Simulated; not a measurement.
The input (input.yaml):

```yaml
crystal:
  lattice:
    - [0.0, 4.4195, 4.4195]
    - [4.4195, 0.0, 4.4195]
    - [4.4195, 4.4195, 0.0]
  atoms:
    - { symbol: Mg, position: [0.0, 0.0, 0.0] }
    - { symbol: O, position: [0.25, 0.25, 0.25] }
    - { symbol: Mg, position: [0.0, 0.0, 0.5] }
    - { symbol: O, position: [0.25, 0.25, 0.75] }
    - { symbol: Mg, position: [0.0, 0.5, 0.0] }
    - { symbol: O, position: [0.25, 0.75, 0.25] }
    - { symbol: Mg, position: [0.0, 0.5, 0.5] }
    - { symbol: O, position: [0.25, 0.75, 0.75] }
    - { symbol: Mg, position: [0.5, 0.0, 0.0] }
    - { symbol: O, position: [0.75, 0.25, 0.25] }
    - { symbol: Mg, position: [0.5, 0.0, 0.5] }
    - { symbol: O, position: [0.75, 0.25, 0.75] }
    - { symbol: Mg, position: [0.5, 0.5, 0.0] }
    - { symbol: O, position: [0.75, 0.75, 0.25] }
    - { symbol: Mg, position: [0.5, 0.5, 0.5] }
    - { symbol: O, position: [0.75, 0.75, 0.75] }
    - { symbol: Cu, position: [0.86937, 0.8746132, 0.3750205] }
total_charge: 1
basis:
  ecutwfc: 420.0
kpoints:
  mp_grid: { grid: [2, 2, 2] }
hamiltonian:
  xc: pbe
  pseudopotentials: { kind: paw, paw: { folder: soft_1 } }
scf:
  occupations: { method: gaussian, width: 0.02 }
  lower_state_search: "off"
relax:
  f_tol: 0.03
  max_steps: 60
  adjacent_minimum: "off"
```

Run as:

```bash
$ dft run input.yaml --threads 1 --pin off --max-ram 3072MiB --backend cpu --events-out ev --progress --plain --runs-dir out
```

Hardware: 1 thread of Arm Neoverse V1, on a shared host.

Q: Roughly how long does this run take, and how much memory?

A: 34 s, with a peak of 0.48 GiB, for 5 ionic steps.
